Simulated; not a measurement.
# Ba2N: substituted relatives, part 2 of 3

The structure type of Ba2N is kept and its elements are changed: N → C. Wanted are volume, gap and formation energy of each.

DFT PBEsol, scalar-relativistic, plane waves, PAW. The steps go on from the part before.

## (5) Probe: one point at the start (Ba2C)

Input file input.yaml:

```yaml
crystal:
  lattice:
    - [1.9756785104, 1.1406585199, 7.5309078215]
    - [-1.9756785104, 1.1406585199, 7.5309078215]
    - [0.0, -2.2813170397, 7.5309078215]
  atoms:
    - { symbol: Ba, position: [0.2674743504, 0.2674743504, 0.2674743504] }
    - { symbol: Ba, position: [0.7325256496, 0.7325256496, 0.7325256496] }
    - { symbol: C, position: [0.0, 0.0, 0.0] }
basis:
  ecutwfc: 420
kpoints:
  mp_grid: { grid: [6, 6, 6] }
hamiltonian:
  xc: pbesol
scf:
  occupations: { method: gaussian, width: 0.1 }
output:
  forces: true
  stress: true
  eigenvalues: true
```

Standard output, cut to the lines that bear on the results:

```text
Warning: RAYON_NUM_THREADS=1 ignored (pool sized by the plan → 1); use --threads N
[...]
Pseudopotentials: kind: paw
Pseudopotential: Ba, paw, valence charge 10, recommended cutoff 420 eV (normal), Ba.paw
Pseudopotential: C, paw, valence charge 4, recommended cutoff 420 eV (normal), C.paw
Functional definition: PBEsol
[...]
Crystal: 3 atoms, lattice volume = 101.829 Å³
[...]
  atom   3  C      0.00000000    -0.00000000     0.00000000
[...]
--- Stress (GPa, compression-positive) ---
        2.088577       0.000000      -0.000000
        0.000000       2.088577      -0.000000
       -0.000000      -0.000000       1.425447
  P = ⅓ Tr σ = 1.8675 GPa (18.675 kbar)
--- Band table (eV; the first three rows and the last of 32) ---
  k-point 0: bands = ["-19.7726", "-19.5916", "-5.9386", "-4.5191", "-4.5021", "-4.5021", "-4.3846", "-4.3846", "0.4638", "5.6988", "6.7322", "6.9735", "6.9735", "9.8323", "10.6414", "10.6414"]
[...]
```

It took 4 s on 1 thread of an Arm CPU, shared host; peak memory 0.35 GiB.

Read-out: pressure 1.9 GPa, largest force 0.42 eV/Å, gap on this mesh none (metal). The gap decides the next run's mesh: 12×12×12 points.

## (6) The relaxation (Ba2C)

Edit input.yaml of step 5 so:

```diff
@@ -12,3 +12,3 @@
 kpoints:
-  mp_grid: { grid: [6, 6, 6] }
+  mp_grid: { grid: [12, 12, 12] }
 hamiltonian:
@@ -21 +21,6 @@
   eigenvalues: true
+relax:
+  adjacent_minimum: "off"
+  f_tol: 0.01
+  max_steps: 60
+  cell: { stress_tol: 0.1 }
```

Standard output:

```text
Warning: RAYON_NUM_THREADS=1 ignored (pool sized by the plan → 1); use --threads N
basis.fft_grid_basis auto: the FFT boxes are laid along the combinations [[1, 0, -1], [0, 1, -1], [0, 0, 1]] of the cell's own vectors, 3.951, 3.951 and 7.869 Å long. The dense box has 27×27×54 points. Along the cell's own vectors, as sized, it would have 54×54×54, 4.00 times as many. Of the 12 symmetry operations that the crystal satisfies within crystal.symmetry.tolerance (time reversal apart; of a slab, those that keep its plane) the dense box along the cell's own vectors carries 12, and the one as laid loses 8 of those. basis.fft_grid_basis: typed keeps the cell's own vectors: state it where this run's energies or levels are differenced outside the engine with another run's, or held beside a run that keeps those vectors.
[... 7 set-up lines as earlier in the session ...]
Crystal: 3 atoms, lattice volume = 101.829 Å³
Basis set: ecut = 420 eV, 2023 PW (Γ), FFT grids on a1−a3, a2−a3, a3, exchange–correlation on 54×54×108 points (8 copies of the dense FFT grid, shifted against one another)
Bands: 16, of which v1, the nominal top of the filled ones, is band 12 counted from 1 (11 counted from 0)
[... 2 set-up lines as earlier in the session ...]
k-points: 189 of 1728
[... 1 set-up line as earlier in the session ...]
Non-local potential: C, projectors of the file, l = 0: 2, l = 1: 2, l = 2: 1
[... 2 set-up lines as earlier in the session ...]
PAW frozen core: C, regenerated for the run's functional, and the local potential with it (the file was generated under x = pbe(κ = 0.804, μ = 0.2195149727645171), c = pbe(β = 0.06672455060314922))
[... 1 set-up line as earlier in the session ...]
PAW one-centre angular grid: C, 110 points (default); XC on 64 Gauss nodes
[... 3 set-up lines as earlier in the session ...]
SCF iter   1: F=—  HF=-11970.286178 eV  |F-HF|=—  |Δ(HF+E_count)|=         —  Δρ=1.09e-2  dr2=3.72e-1  ethr=1.77e-3  ⟨swp⟩=6.9  Hψ=18856  notcnv=0
preconditioner: auto → Kerker (q_TF=auto, 2.144 Å⁻¹)  [metal: Δε(μ)=0.009 eV  Ē_g=10.214 eV  σ=0.100 eV  W_gap=0.05  n_scr=16 (ndim 8)  ℏωp=16.5 eV  f_vac=0.000  D(μ)=3.71/eV (n_scr^D=30)]
SCF iter   2: F=—  HF=-11970.248905 eV  |F-HF|=—  |Δ(HF+E_count)|=   3.73e-2  Δρ=3.83e-3  dr2=2.16e-2  ethr=1.55e-3  ⟨swp⟩=2.1  Hψ=5610  notcnv=0
SCF iter   3: F=—  HF=-11970.247056 eV  |F-HF|=—  |Δ(HF+E_count)|=   1.85e-3  Δρ=1.38e-3  dr2=4.40e-3  ethr=9.00e-5  ⟨swp⟩=2.0  Hψ=3789  notcnv=0
SCF iter   4: F=—  HF=-11970.247912 eV  |F-HF|=—  |Δ(HF+E_count)|=   8.56e-4  Δρ=3.94e-4  dr2=4.11e-4  ethr=1.83e-5  ⟨swp⟩=2.1  Hψ=3950  notcnv=0
SCF iter   5: F=—  HF=-11970.247992 eV  |F-HF|=—  |Δ(HF+E_count)|=   7.99e-5  Δρ=1.47e-4  dr2=7.99e-5  ethr=1.71e-6  ⟨swp⟩=1.1  Hψ=3069  notcnv=0
SCF iter   6: F=—  HF=-11970.248001 eV  |F-HF|=—  |Δ(HF+E_count)|=   8.81e-6  Δρ=3.71e-5  dr2=4.94e-6  ethr=3.33e-7  ⟨swp⟩=1.3  Hψ=3242  notcnv=0
SCF iter   7: F=—  HF=-11970.248001 eV  |F-HF|=—  |Δ(HF+E_count)|=   3.42e-7  Δρ=7.45e-6  dr2=1.17e-7  ethr=2.06e-8  ⟨swp⟩=1.7  Hψ=3830  notcnv=0
SCF iter   8: F=-11970.248001 eV  HF=-11970.248001 eV  |F-HF|=7.79e-9  |Δ(HF+E_count)|=   5.28e-8  Δρ=2.06e-6  dr2=1.25e-8  ethr=4.17e-10  ⟨swp⟩=5.3  Hψ=14616  notcnv=0
SCF 1 converged in 8 iterations: F = -11970.248001 eV  dr2 = 1.25e-8
relax step   1: F+E_penalty+E_count = -11970.24800097 eV  Δ(F+E_penalty+E_count) = +0.000e0 eV  max|allowed force component| = 4.346e-1 eV/Å  Δτ_max = 0.0000 Å  P = +2.024 GPa  Ω = 101.829 Å³  (8 SCF iters, dr2 threshold 1.00e-7 eV, accepted)
Crystal: 3 atoms, lattice volume = 106.357 Å³
Basis set: ecut = 420 eV, 2077 PW (Γ), FFT grids on a1−a3, a2−a3, a3, exchange–correlation on 54×54×108 points (8 copies of the dense FFT grid, shifted against one another)
[... 2 set-up lines as earlier in the session ...]
SCF iter   1: F=—  HF=-11971.082017 eV  |F-HF|=—  |Δ(HF+E_count)|=         —  Δρ=5.04e-2  dr2=1.34e1  ethr=3.10e-3  ⟨swp⟩=7.5  Hψ=19992  notcnv=0
preconditioner: auto → Kerker (q_TF=auto, 2.129 Å⁻¹)  [metal: Δε(μ)=0.003 eV  Ē_g=9.996 eV  σ=0.100 eV  W_gap=0.02  n_scr=22 (ndim 8)  ℏωp=16.1 eV  f_vac=0.000  D(μ)=4.28/eV (n_scr^D=36)]
SCF iter   2: F=—  HF=-11970.327639 eV  |F-HF|=—  |Δ(HF+E_count)|=   7.54e-1  Δρ=2.92e-2  dr2=1.58e0  ethr=3.10e-3  ⟨swp⟩=3.0  Hψ=6716  notcnv=2
SCF iter   3: F=—  HF=-11970.125418 eV  |F-HF|=—  |Δ(HF+E_count)|=   2.02e-1  Δρ=7.85e-3  dr2=1.37e-1  ethr=3.10e-3  ⟨swp⟩=2.4  Hψ=5888  notcnv=0
SCF iter   4: F=—  HF=-11970.092507 eV  |F-HF|=—  |Δ(HF+E_count)|=   3.29e-2  Δρ=1.83e-3  dr2=3.45e-2  ethr=5.70e-4  ⟨swp⟩=2.1  Hψ=4555  notcnv=0
SCF iter   5: F=—  HF=-11970.089208 eV  |F-HF|=—  |Δ(HF+E_count)|=   3.30e-3  Δρ=6.88e-4  dr2=1.85e-3  ethr=1.44e-4  ⟨swp⟩=1.0  Hψ=3024  notcnv=0
SCF iter   6: F=—  HF=-11970.089113 eV  |F-HF|=—  |Δ(HF+E_count)|=   9.57e-5  Δρ=1.37e-4  dr2=4.27e-5  ethr=7.72e-6  ⟨swp⟩=2.6  Hψ=5287  notcnv=0
SCF iter   7: F=—  HF=-11970.089120 eV  |F-HF|=—  |Δ(HF+E_count)|=   7.12e-6  Δρ=3.88e-5  dr2=8.92e-6  ethr=1.78e-7  ⟨swp⟩=1.4  Hψ=3498  notcnv=0
SCF iter   8: F=—  HF=-11970.089120 eV  |F-HF|=—  |Δ(HF+E_count)|=   1.50e-7  Δρ=1.12e-5  dr2=3.06e-7  ethr=3.72e-8  ⟨swp⟩=2.3  Hψ=5145  notcnv=0
SCF iter   9: F=-11970.089120 eV  HF=-11970.089120 eV  |F-HF|=2.82e-8  |Δ(HF+E_count)|=   9.05e-8  Δρ=3.30e-6  dr2=5.47e-8  ethr=1.25e-9  ⟨swp⟩=6.5  Hψ=16030  notcnv=0
SCF 2 converged in 9 iterations: F = -11970.089120 eV  dr2 = 5.47e-8
relax step   2: F+E_penalty+E_count = -11970.08911975 eV  Δ(F+E_penalty+E_count) = +1.589e-1 eV  max|allowed force component| = 1.121e0 eV/Å  Δτ_max = 0.1995 Å  P = -2.431 GPa  Ω = 106.357 Å³  energy of the carried Pulay correction = -1.331e-3 eV  (9 SCF iters, dr2 threshold 3.00e-7 eV, rejected (line search))
Crystal: 3 atoms, lattice volume = 105.960 Å³
Basis set: ecut = 420 eV, 2071 PW (Γ), FFT grids on a1−a3, a2−a3, a3, exchange–correlation on 54×54×108 points (8 copies of the dense FFT grid, shifted against one another)
SCF iter   1: F=—  HF=-11970.651224 eV  |F-HF|=—  |Δ(HF+E_count)|=         —  Δρ=2.55e-2  dr2=3.04e0  ethr=3.10e-3  ⟨swp⟩=7.6  Hψ=19713  notcnv=0
preconditioner: auto → Kerker (q_TF=auto, 2.130 Å⁻¹)  [metal: Δε(μ)=0.083 eV  Ē_g=10.489 eV  σ=0.100 eV  W_gap=0.40  n_scr=22 (ndim 8)  ℏωp=16.1 eV  f_vac=0.000  D(μ)=0.36/eV (n_scr^D=0)]
SCF iter   2: F=—  HF=-11970.355689 eV  |F-HF|=—  |Δ(HF+E_count)|=   2.96e-1  Δρ=1.08e-2  dr2=2.20e-1  ethr=3.10e-3  ⟨swp⟩=2.9  Hψ=6406  notcnv=0
SCF iter   3: F=—  HF=-11970.321124 eV  |F-HF|=—  |Δ(HF+E_count)|=   3.46e-2  Δρ=4.42e-3  dr2=1.67e-1  ethr=9.17e-4  ⟨swp⟩=2.1  Hψ=4457  notcnv=0
SCF iter   4: F=—  HF=-11970.295319 eV  |F-HF|=—  |Δ(HF+E_count)|=   2.58e-2  Δρ=2.26e-3  dr2=1.18e-2  ethr=6.97e-4  ⟨swp⟩=2.8  Hψ=4883  notcnv=0
SCF iter   5: F=—  HF=-11970.295007 eV  |F-HF|=—  |Δ(HF+E_count)|=   3.12e-4  Δρ=1.01e-3  dr2=7.61e-3  ethr=4.94e-5  ⟨swp⟩=2.1  Hψ=3784  notcnv=0
SCF iter   6: F=—  HF=-11970.294512 eV  |F-HF|=—  |Δ(HF+E_count)|=   4.96e-4  Δρ=5.93e-4  dr2=2.99e-3  ethr=3.17e-5  ⟨swp⟩=1.0  Hψ=3144  notcnv=0
SCF iter   7: F=—  HF=-11970.294229 eV  |F-HF|=—  |Δ(HF+E_count)|=   2.83e-4  Δρ=2.20e-4  dr2=3.97e-4  ethr=1.25e-5  ⟨swp⟩=1.1  Hψ=3037  notcnv=0
SCF iter   8: F=—  HF=-11970.294186 eV  |F-HF|=—  |Δ(HF+E_count)|=   4.28e-5  Δρ=5.97e-5  dr2=2.11e-5  ethr=1.65e-6  ⟨swp⟩=1.8  Hψ=3269  notcnv=0
SCF iter   9: F=—  HF=-11970.294183 eV  |F-HF|=—  |Δ(HF+E_count)|=   2.64e-6  Δρ=1.68e-5  dr2=9.14e-7  ethr=8.80e-8  ⟨swp⟩=1.5  Hψ=3302  notcnv=0
SCF iter  10: F=—  HF=-11970.294183 eV  |F-HF|=—  |Δ(HF+E_count)|=   2.33e-7  Δρ=2.46e-6  dr2=2.05e-8  ethr=3.81e-9  ⟨swp⟩=2.3  Hψ=4870  notcnv=0
SCF iter  11: F=—  HF=-11970.294183 eV  |F-HF|=—  |Δ(HF+E_count)|=  8.44e-10  Δρ=7.68e-7  dr2=1.68e-9  ethr=8.54e-11  ⟨swp⟩=2.4  Hψ=5106  notcnv=0
SCF iter  12: F=-11970.294183 eV  HF=-11970.294183 eV  |F-HF|=1.27e-11  |Δ(HF+E_count)|=  2.36e-10  Δρ=1.32e-7  dr2=2.75e-11  ethr=1.00e-12  ⟨swp⟩=4.3  Hψ=14263  notcnv=0
SCF 3 converged in 12 iterations: F = -11970.294183 eV  dr2 = 2.75e-11
relax step   3: F+E_penalty+E_count = -11970.29418349 eV  Δ(F+E_penalty+E_count) = -4.618e-2 eV  max|allowed force component| = 1.115e-1 eV/Å  Δτ_max = 0.0525 Å  P = -0.279 GPa  Ω = 105.960 Å³  energy of the carried Pulay correction = -1.216e-3 eV  (12 SCF iters, accepted)
Crystal: 3 atoms, lattice volume = 105.639 Å³
Basis set: ecut = 420 eV, 2053 PW (Γ), FFT grids on a1−a3, a2−a3, a3, exchange–correlation on 54×54×108 points (8 copies of the dense FFT grid, shifted against one another)
iter 1 solved again at ethr=8.75e-5 eV; its pass at ethr=3.10e-3 eV (dr2=2.10e-2 eV) is discarded
SCF iter   1: F=—  HF=-11970.300275 eV  |F-HF|=—  |Δ(HF+E_count)|=         —  Δρ=2.03e-3  dr2=2.13e-2  ethr=8.75e-5  ⟨swp⟩=1.0  Hψ=21347  notcnv=0
preconditioner: auto → Kerker (q_TF=auto, 2.131 Å⁻¹)  [metal: Δε(μ)=0.004 eV  Ē_g=10.214 eV  σ=0.100 eV  W_gap=0.02  n_scr=22 (ndim 8)  ℏωp=16.2 eV  f_vac=0.000  D(μ)=3.22/eV (n_scr^D=28)]
SCF iter   2: F=—  HF=-11970.298664 eV  |F-HF|=—  |Δ(HF+E_count)|=   1.61e-3  Δρ=1.03e-3  dr2=1.56e-3  ethr=8.75e-5  ⟨swp⟩=2.0  Hψ=3476  notcnv=0
SCF iter   3: F=—  HF=-11970.298366 eV  |F-HF|=—  |Δ(HF+E_count)|=   2.98e-4  Δρ=3.38e-4  dr2=8.96e-4  ethr=6.51e-6  ⟨swp⟩=2.0  Hψ=5236  notcnv=0
SCF iter   4: F=—  HF=-11970.298261 eV  |F-HF|=—  |Δ(HF+E_count)|=   1.05e-4  Δρ=1.67e-4  dr2=2.48e-4  ethr=3.73e-6  ⟨swp⟩=1.0  Hψ=3033  notcnv=0
SCF iter   5: F=—  HF=-11970.298231 eV  |F-HF|=—  |Δ(HF+E_count)|=   2.97e-5  Δρ=4.38e-5  dr2=6.17e-6  ethr=1.03e-6  ⟨swp⟩=2.9  Hψ=5134  notcnv=0
SCF iter   6: F=—  HF=-11970.298231 eV  |F-HF|=—  |Δ(HF+E_count)|=   4.98e-7  Δρ=1.45e-5  dr2=5.85e-7  ethr=2.57e-8  ⟨swp⟩=1.1  Hψ=3061  notcnv=0
SCF iter   7: F=-11970.298231 eV  HF=-11970.298231 eV  |F-HF|=2.01e-8  |Δ(HF+E_count)|=   2.95e-8  Δρ=3.09e-6  dr2=4.39e-8  ethr=1.25e-9  ⟨swp⟩=7.4  Hψ=18241  notcnv=0
SCF 4 converged in 7 iterations: F = -11970.298231 eV  dr2 = 4.39e-8
relax step   4: F+E_penalty+E_count = -11970.29823084 eV  Δ(F+E_penalty+E_count) = -4.047e-3 eV  max|allowed force component| = 2.841e-2 eV/Å  Δτ_max = 0.0036 Å  P = -0.105 GPa  Ω = 105.639 Å³  energy of the carried Pulay correction = -1.124e-3 eV  (7 SCF iters, dr2 threshold 3.00e-7 eV, accepted)
Crystal: 3 atoms, lattice volume = 104.595 Å³
Basis set: ecut = 420 eV, 2029 PW (Γ), FFT grids on a1−a3, a2−a3, a3, exchange–correlation on 54×54×108 points (8 copies of the dense FFT grid, shifted against one another)
iter 1 solved again at ethr=1.17e-5 eV; its pass at ethr=3.10e-3 eV (dr2=2.81e-3 eV) is discarded
SCF iter   1: F=—  HF=-11970.300202 eV  |F-HF|=—  |Δ(HF+E_count)|=         —  Δρ=9.82e-4  dr2=2.86e-3  ethr=1.17e-5  ⟨swp⟩=2.0  Hψ=24542  notcnv=0
preconditioner: auto → Kerker (q_TF=auto, 2.135 Å⁻¹)  [metal: Δε(μ)=0.016 eV  Ē_g=10.198 eV  σ=0.100 eV  W_gap=0.09  n_scr=22 (ndim 8)  ℏωp=16.2 eV  f_vac=0.000  D(μ)=3.35/eV (n_scr^D=28)]
SCF iter   2: F=—  HF=-11970.300064 eV  |F-HF|=—  |Δ(HF+E_count)|=   1.37e-4  Δρ=5.39e-4  dr2=3.09e-4  ethr=1.17e-5  ⟨swp⟩=2.0  Hψ=3471  notcnv=0
SCF iter   3: F=—  HF=-11970.300088 eV  |F-HF|=—  |Δ(HF+E_count)|=   2.37e-5  Δρ=2.84e-4  dr2=2.28e-4  ethr=1.29e-6  ⟨swp⟩=2.6  Hψ=4472  notcnv=0
SCF iter   4: F=—  HF=-11970.300106 eV  |F-HF|=—  |Δ(HF+E_count)|=   1.81e-5  Δρ=8.33e-5  dr2=3.27e-5  ethr=9.49e-7  ⟨swp⟩=2.1  Hψ=4800  notcnv=0
SCF iter   5: F=—  HF=-11970.300104 eV  |F-HF|=—  |Δ(HF+E_count)|=   2.01e-6  Δρ=2.11e-5  dr2=1.14e-6  ethr=1.36e-7  ⟨swp⟩=1.1  Hψ=3121  notcnv=0
SCF iter   6: F=—  HF=-11970.300104 eV  |F-HF|=—  |Δ(HF+E_count)|=   2.71e-7  Δρ=1.46e-5  dr2=4.23e-7  ethr=1.25e-9  ⟨swp⟩=8.1  Hψ=21055  notcnv=0
SCF iter   7: F=-11970.300104 eV  HF=-11970.300104 eV  |F-HF|=6.24e-9  |Δ(HF+E_count)|=   3.23e-8  Δρ=2.69e-6  dr2=1.32e-8  ethr=1.25e-9  ⟨swp⟩=5.0  Hψ=11502  notcnv=0
SCF 5 converged in 7 iterations: F = -11970.300104 eV  dr2 = 1.32e-8
relax step   5: F+E_penalty+E_count = -11970.30010386 eV  Δ(F+E_penalty+E_count) = -1.873e-3 eV  max|allowed force component| = 6.793e-3 eV/Å  Δτ_max = 0.0121 Å  P = +0.001 GPa  Ω = 104.595 Å³  energy of the carried Pulay correction = -8.197e-4 eV  (7 SCF iters, dr2 threshold 3.00e-7 eV, accepted)
Basis set: ecut = 420 eV, 2029 PW (Γ), FFT grids on a1−a3, a2−a3, a3, exchange–correlation on 60×60×108 points (8 copies of the dense FFT grid, shifted against one another)
[... 1 set-up line as earlier in the session ...]
iter 1 solved again at ethr=2.35e-6 eV; its pass at ethr=3.10e-3 eV (dr2=5.64e-4 eV) is discarded
SCF iter   1: F=—  HF=-11970.301481 eV  |F-HF|=—  |Δ(HF+E_count)|=         —  Δρ=8.67e-5  dr2=2.35e-6  ethr=2.35e-6  ⟨swp⟩=2.3  Hψ=25427  notcnv=0
eigensolver tolerance schedule: the retry pair's looser diagonalisation over-reported the residual by 238.65 of it (diagonalisation noise at 0.22 of the residual, at the tolerance the schedule requests for it); recorded, not acted on — ethr = c·dr2/N_el stays at c = 1.0e-1
preconditioner: auto → Kerker (q_TF=auto, 2.135 Å⁻¹)  [metal: Δε(μ)=0.010 eV  Ē_g=10.196 eV  σ=0.100 eV  W_gap=0.05  n_scr=22 (ndim 8)  ℏωp=16.2 eV  f_vac=0.000  D(μ)=3.41/eV (n_scr^D=28)]
SCF iter   2: F=—  HF=-11970.301483 eV  |F-HF|=—  |Δ(HF+E_count)|=   2.12e-6  Δρ=4.40e-5  dr2=7.30e-7  ethr=9.81e-9  ⟨swp⟩=2.3  Hψ=4958  notcnv=0
SCF iter   3: F=—  HF=-11970.301484 eV  |F-HF|=—  |Δ(HF+E_count)|=   7.78e-7  Δρ=2.42e-5  dr2=8.19e-8  ethr=3.04e-9  ⟨swp⟩=2.0  Hψ=3543  notcnv=0
SCF iter   4: F=—  HF=-11970.301484 eV  |F-HF|=—  |Δ(HF+E_count)|=   3.02e-7  Δρ=9.58e-6  dr2=1.32e-8  ethr=3.41e-10  ⟨swp⟩=2.0  Hψ=4504  notcnv=0
SCF iter   5: F=—  HF=-11970.301484 eV  |F-HF|=—  |Δ(HF+E_count)|=   5.43e-8  Δρ=2.00e-6  dr2=1.55e-9  ethr=5.52e-11  ⟨swp⟩=2.0  Hψ=4107  notcnv=0
SCF iter   6: F=-11970.301484 eV  HF=-11970.301484 eV  |F-HF|=2.91e-11  |Δ(HF+E_count)|=   2.15e-9  Δρ=2.02e-7  dr2=1.84e-11  ethr=1.00e-12  ⟨swp⟩=3.3  Hψ=12859  notcnv=0
SCF 6 converged in 6 iterations: F = -11970.301484 eV  dr2 = 1.84e-11
relax step   6: F+E_penalty+E_count = -11970.30148432 eV  Δ(F+E_penalty+E_count) = -1.380e-3 eV  max|allowed force component| = 6.814e-3 eV/Å  Δτ_max = 0.0000 Å  P = +0.020 GPa  Ω = 104.595 Å³  stress off target by 4.34e-2 GPa  SCF on the basis re-selected at this cell (its energy is not comparable with the rows above)  (6 SCF iters)
basis re-selected at this cell: Δ(F+E_penalty+E_count) = -1.380e-3 eV, ΔP = +0.018 GPa vs the last step (what re-selecting the basis moved, of the pressure what is left beyond the Pulay correction that the steps carried, after the strain that the cell walked since its last selection, with what the two solves' SCF thresholds leave and, on support functions, any second-order correction that the steps lacked; it is no measure of the basis error at this ecutwfc). The dense FFT grid was sized anew with the basis: this SCF ran on 30×30×54 points, the steps before it on 27×27×54, so part of this shift can come from that change (see relax.cell in the input reference). This SCF's stress stands 4.34e-2 GPa from its target on what of the cell is left free (relax.cell.stress_tol is 1.00e-1 GPa) and its largest allowed force component is 6.81e-3 eV/Å (relax.f_tol is 1.00e-2 eV/Å): within both
SCF converged after 6 iterations
Free energy (F): -11970.301484 eV
Harris-Foulkes:  -11970.301484 eV  (|F-HF|=2.91e-11)
Internal energy: -11970.284410 eV  (E = F + TS)
E sigma→0 (E₀):  -11970.292947 eV
Entropy (-TS):   -0.017074 eV (-5.691 meV/atom)
Fermi energy:    7.285436 eV
--- Per-component energies (eV) ---
  E_band       = -102.970522
  E_kinetic    = 422.180905
  E_local      = -956.578886  (includes V_loc(G=0)·N_el)
  E_nonlocal   = 145.085255
  E_hartree    = 347.667915
  E_xc         = -380.364147
  E_vxc        = -329.358726  (∫ρ·V_xc dr)
  E_paw        = -10375.679871  (= ΣΔE_a)
  E_vpaw       = -79.634902  (= ΣTr[D̂ρ^β])
  E_aug_tail   = 0.000001  (compensation charges beyond the density's cutoff)
  E_ewald      = -1172.919550
  E_core_change = 0.323967  (= ΣΔE_core)
  E_smearing   = -0.017074  (= −TS)
  E_closure    = 0.000000  (closes the sum)
  Σ components = -11970.301484   (vs F -11970.301484, Δ=0.00e0)
--- Forces (eV/Å), atoms counted from 1 ---
  atom   1  Ba    -0.00000000    -0.00000000    -0.00681416
  atom   2  Ba     0.00000000     0.00000000     0.00681416
  atom   3  C      0.00000000    -0.00000000    -0.00000000
  max |Σ_I F_I| component: 1.16e-18 eV/Å
--- Stress (GPa, compression-positive) ---
        0.043380       0.000000       0.000000
        0.000000       0.043380      -0.000000
        0.000000      -0.000000      -0.028043
  P = ⅓ Tr σ = 0.0196 GPa (0.196 kbar)
--- Band table (eV; the first three rows and the last of 189) ---
  k-point 0: bands = ["-20.0677", "-19.9175", "-6.1062", "-4.9018", "-4.9018", "-4.8646", "-4.7869", "-4.7869", "0.0990", "5.5656", "6.4383", "6.8004", "6.8004", "9.7766", "10.2830", "10.2830"]
  k-point 1: bands = ["-20.0589", "-19.9132", "-6.0860", "-5.0029", "-4.9270", "-4.8644", "-4.8395", "-4.7924", "0.1407", "5.7042", "6.1756", "6.8429", "7.1464", "9.8216", "9.9125", "10.3739"]
  k-point 2: bands = ["-20.0343", "-19.9020", "-6.0358", "-5.2189", "-5.0311", "-4.9895", "-4.8493", "-4.8129", "0.2213", "5.9432", "6.1167", "6.9472", "7.5258", "9.2646", "9.9948", "10.1634"]
  k-point 188: bands = ["-20.0607", "-19.9249", "-5.9963", "-5.0248", "-4.8945", "-4.8945", "-4.7947", "-4.7947", "0.1898", "5.3117", "6.8184", "6.8184", "7.2319", "8.6884", "10.3872", "10.3872"]
--- Relaxed structure (5 steps of the walk, 4 accepted, 1 SCFs on fresh bases) ---
  F+E_penalty+E_count = -11970.30148432 eV   max|allowed force component| = 6.814e-3 eV/Å   (the final SCF, on the basis selected at the relaxed cell)
  cell:  # Å, volume = 104.5948 Å³
    - [2.032025860382166, 1.1731906775081071, 7.312419347307367]
    - [-2.032025860382166, 1.1731906775081071, 7.312419347307367]
    - [1.3576052365054114e-32, -2.346381354967666, 7.312419347315157]
  atoms:
    - { symbol: Ba, position: [0.26477308548072315, 0.26477308548072315, 0.2647730854807232] }
    - { symbol: Ba, position: [0.7352269145192772, 0.7352269145192772, 0.7352269145192774] }
    - { symbol: C, position: [2.175501265403375e-19, 2.175501265403372e-19, 2.1755012654141686e-19] }
```

It took 2.6 min on 1 thread of an Arm CPU, shared host; peak memory 0.57 GiB.

Relaxation path:

| step | energy from step 1 (eV/cell) | largest force component (eV/Å) | pressure (GPa) | volume (Å³) |
| --- | --- | --- | --- | --- |
| 1 | 0.0000 | 0.4346 | 2.02 | 101.83 |
| 2 | 0.1589 | 1.1207 | -2.43 | 106.36 |
| 3 | -0.0462 | 0.1115 | -0.28 | 105.96 |
| 4 | -0.0502 | 0.0284 | -0.10 | 105.64 |
| 5 | -0.0521 | 0.0068 | 0.00 | 104.59 |
| 6 | -0.0535 | 0.0068 | 0.02 | 104.59 |

Step 1 is the start. Step 6 repeats the geometry before it on a plane-wave basis chosen anew for that cell, so its energy need not be comparable with the rows above. The walk judges its steps with a correction for the finite basis (Pulay term) that this column leaves out, so accepted steps can climb here and lower ones be refused.

Lengths and angles in the start's conventional setting:

|  | before | after | change |
| --- | --- | --- | --- |
| a (Å) | 3.951 | 4.064 | +2.9 % |
| b (Å) | 3.951 | 4.064 | +2.9 % |
| c (Å) | 22.593 | 21.937 | -2.9 % |
| volume (Å³/atom) | 33.94 | 34.86 | +2.7 % |
| shortest distance (Å) | 2.724 | 2.787 | +2.3 % |
| space group (0.01 Å) | R-3m | R-3m | same |

The run keeps the 12 symmetry operations of the start, so it could not have lowered the symmetry.

## (7) Comparison

| swap | formula | volume (Å³/atom) | a (Å) | b (Å) | c (Å) | gap (eV) | space group | ΔH_f (eV/atom) |
| --- | --- | --- | --- | --- | --- | --- | --- | --- |
| none | Ba2N | 33.25 | 7.815 | 7.815 | 7.815 | metal | R-3m (166) | -0.535 |
| N → C | Ba2C | 34.86 | 7.680 | 7.680 | 7.680 | metal | R-3m (166) | 0.539 |

Lengths are those of the computed cell. ΔH_f is taken against the elements in their standard states, computed with the same functional; temperature and zero-point motion are left out.

(Part 2 of 3 ends here.)

Hardware used for the timed runs behind this: one thread of Arm Neoverse V1 (where recorded). Some machines were shared with other jobs. The program was a development build.
